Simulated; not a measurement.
# TiO: relaxation and properties

The task, for TiO: find the equilibrium cell and see whether it has a gap, which orbitals make up the states near it and how charge is shared.

Program: an electronic-structure code. Level of theory: DFT PBE, scalar-relativistic, plane waves, PAW. These are calculated values, not measurements.

1 further run of the same task is left out (it didn't finish).

**Experimental background.**

Monoclinic TiO is a rock-salt derivative in which one sixth of the titanium sites and one sixth of the oxygen sites are vacant in an ordered pattern, so a calculation on the filled rock-salt lattice describes a different structure. The monoxide is known to vary in stoichiometry. The values below were measured on films grown by molecular-beam epitaxy on Al₂O₃ (0001).

Synchrotron X-ray reciprocal-space maps at room temperature give a = 9.22 Å, b = 4.14 Å, c = 5.99 Å and β = 107.57°, reported as agreeing well with the bulk [1], although a is roughly 1 % shorter and c roughly 2 % longer than in the established bulk cell. These axes correspond to the standard setting of C2/m.

During growth at 973 K, the spacing of successive layers along the growth direction shrinks over the first 8 nm and then stays at 2.42 Å [1]. On cooling to room temperature, the same spacing in a 44 nm film gives a mean out-of-plane linear expansion coefficient of (8.3 ± 1) × 10⁻⁶ K⁻¹ [1]; because the film is clamped to its substrate, this need not equal the bulk value.

A Bloch–Grüneisen fit to the resistivity of a 44 nm film between 18 and 140 K, with the exponent left free, yields a Debye temperature of 350 ± 5 K [1]. This is a transport quantity and need not equal the calorimetric one. The film shows weak localization below 18 K, and its resistive superconducting transition sets in at 2.8 K [1].

Sources

[1] "In-situ scattering studies of superconducting vacancy-ordered monoclinic TiO thin films" (2023, arXiv:2305.16973)

This is context; the session makes no direct comparison.

### 1 The system as given

It takes space group C2/m (No. 12, monoclinic). Conventional cell: a = 9.340 Å, b = 4.142 Å, c = 5.855 Å, α = 90.00°, β = 107.53°, γ = 90.00°. Ti (site symmetry 2/m) has 4 O at 2.03 to 2.23 Å as nearest neighbours. Ti (site symmetry m) has 5 O at 1.95 to 2.17 Å as nearest neighbours. Around Ti (site symmetry m) lie 5 O at 2.07 to 2.11 Å. Around O (site symmetry m) lie 5 Ti at 1.95 to 2.23 Å. O (site symmetry m) is surrounded by 5 Ti at 2.03 to 2.17 Å. O (site symmetry 2/m) is surrounded by 4 Ti at 2.04 to 2.07 Å.

Structure file:

```cif
data_structure
_symmetry_space_group_name_H-M 'P 1'
_symmetry_Int_Tables_number 1
_cell_length_a 5.1086
_cell_length_b 5.1086
_cell_length_c 5.8550
_cell_angle_alpha 105.983
_cell_angle_beta 105.983
_cell_angle_gamma 47.832
_cell_volume 107.99
loop_
_atom_site_label
_atom_site_type_symbol
_atom_site_fract_x
_atom_site_fract_y
_atom_site_fract_z
_atom_site_occupancy
Ti1 Ti 0.00000 0.00000 0.50000 1
Ti2 Ti 0.33600 0.33600 0.16400 1
Ti3 Ti 0.66400 0.66400 0.83600 1
Ti4 Ti 0.34000 0.34000 0.66660 1
Ti5 Ti 0.66000 0.66000 0.33340 1
O1 O 0.18100 0.18100 0.32400 1
O2 O 0.81900 0.81900 0.67600 1
O3 O 0.16500 0.16500 0.81900 1
O4 O 0.83500 0.83500 0.18100 1
O5 O 0.50000 0.50000 0.00000 1
```

The structure comes from the Crystallography Open Database.

### 2 A first look at the start

input.yaml

```yaml
crystal:
  lattice:
    - [4.67, -2.071, 0.0]
    - [4.67, 2.071, 0.0]
    - [-1.7635559969, 0.0, 5.5830901162]
  atoms:
    - { symbol: Ti, position: [0.0, 0.0, 0.5], spin: 1.0 }
    - { symbol: Ti, position: [0.336, 0.336, 0.164], spin: 1.0 }
    - { symbol: Ti, position: [0.664, 0.664, 0.836], spin: 1.0 }
    - { symbol: Ti, position: [0.34, 0.34, 0.6666], spin: 1.0 }
    - { symbol: Ti, position: [0.66, 0.66, 0.3334], spin: 1.0 }
    - { symbol: O, position: [0.181, 0.181, 0.324] }
    - { symbol: O, position: [0.819, 0.819, 0.676] }
    - { symbol: O, position: [0.165, 0.165, 0.819] }
    - { symbol: O, position: [0.835, 0.835, 0.181] }
    - { symbol: O, position: [0.5, 0.5, 0.0] }
basis:
  ecutwfc: 420
kpoints:
  mp_grid: { grid: [6, 6, 4] }
hamiltonian:
  xc: pbe
scf:
  occupations: { method: gaussian, width: 0.1 }
  lower_state_search: "off"
output:
  forces: true
  stress: true
  eigenvalues: true
  populations: true
magnetization:
  spin_polarized: true
```

On the command line:

```sh
$ dft run input.yaml --threads 2 --pin off --max-ram 5120MiB --backend cpu --events-out ev --progress --plain --runs-dir out
```

The log of the run, cut to the lines that bear on the results:

```text
Warning: RAYON_NUM_THREADS=2 ignored (pool sized by the plan → 2); use --threads N
[...]
Pseudopotentials: kind: paw
Pseudopotential: Ti, paw, valence charge 12, recommended cutoff 420 eV (normal), Ti.paw
Pseudopotential: O, paw, valence charge 6, recommended cutoff 420 eV (normal), O.paw
Functional definition: PBE
[...]
Crystal: 10 atoms, lattice volume = 107.994 Å³
Basis set: ecut = 420 eV, 2097 PW (Γ), exchange–correlation on 72×72×80 points (8 copies of the dense FFT grid, shifted against one another)
Bands: 58, of which v1, the nominal top of the filled ones, is band 45 counted from 1 (44 counted from 0)
Symmetry: 4 space group operations
Space group: C2/m (ITA 12), of the structure as read, at distance tolerance 4.8e-5 Å
Magnetic group: BNS 12.58 (UNI 65), of the structure as read, at distance tolerance 4.8e-5 Å
k-points: 47 of 144
[...]
WARN: the starting moments were not kept: the SCF closed with an absolute magnetisation of 2.0e-5 μB, where they sum to 5 μB in size (5 sites). That is at most 0.1 of that sum. Measured as dr2_m measures the in/out step, that magnetisation stands 4.2e-11 eV from none, at or under the [...]
  atom   5  Ti    -0.86590258    -0.00000000    -0.39293954
  atom   6  O     -1.78020121     0.00000000     0.94113057
  atom   7  O      1.78020121    -0.00000000    -0.94113057
  atom   8  O      0.12999679     0.00000000     0.73638599
[...]
--- Stress (GPa, compression-positive) ---
        1.924224      -0.000000      -1.571398
       -0.000000       4.648530       0.000000
       -1.571398       0.000000       0.314569
  P = ⅓ Tr σ = 2.2958 GPa (22.958 kbar)
--- Band table (eV; the first three rows and the last of 94) ---
[...]
--- Löwdin populations: 10 sites ---
  site symbol       q [e]    m [muB]
     0     Ti     11.3877    -0.0000
     1     Ti     11.1824     0.0000
     2     Ti     11.1824     0.0000
     3     Ti     11.2240     0.0000
     4     Ti     11.2240     0.0000
     5      O      6.6635     0.0000
     6      O      6.6635     0.0000
     7      O      6.6697     0.0000
     8      O      6.6697     0.0000
     9      O      6.6854     0.0000
  spilling = 0.004974 (of n_electrons = 90.000000)
```

Wall time 30 s (2 threads of Intel Xeon Platinum 8488C (Sapphire Rapids), shared host); peak memory 0.72 GiB.

By site:

```tsv
atom	Löwdin electrons
Ti1	11.39
Ti2	11.18
Ti3	11.18
Ti4	11.22
Ti5	11.22
O6	6.66
O7	6.66
O8	6.67
O9	6.67
O10	6.69
```

The Löwdin counts miss 0.45 of the 90 electrons, which the atomic orbitals do not span, so they are no charges.

Read-out: pressure 2.3 GPa, largest force 2.01 eV/Å, gap on this mesh none (metal). With stress or forces this large, a rough relaxation on a coarse mesh goes ahead of the careful one.

(Part 1 of 4 ends here.)
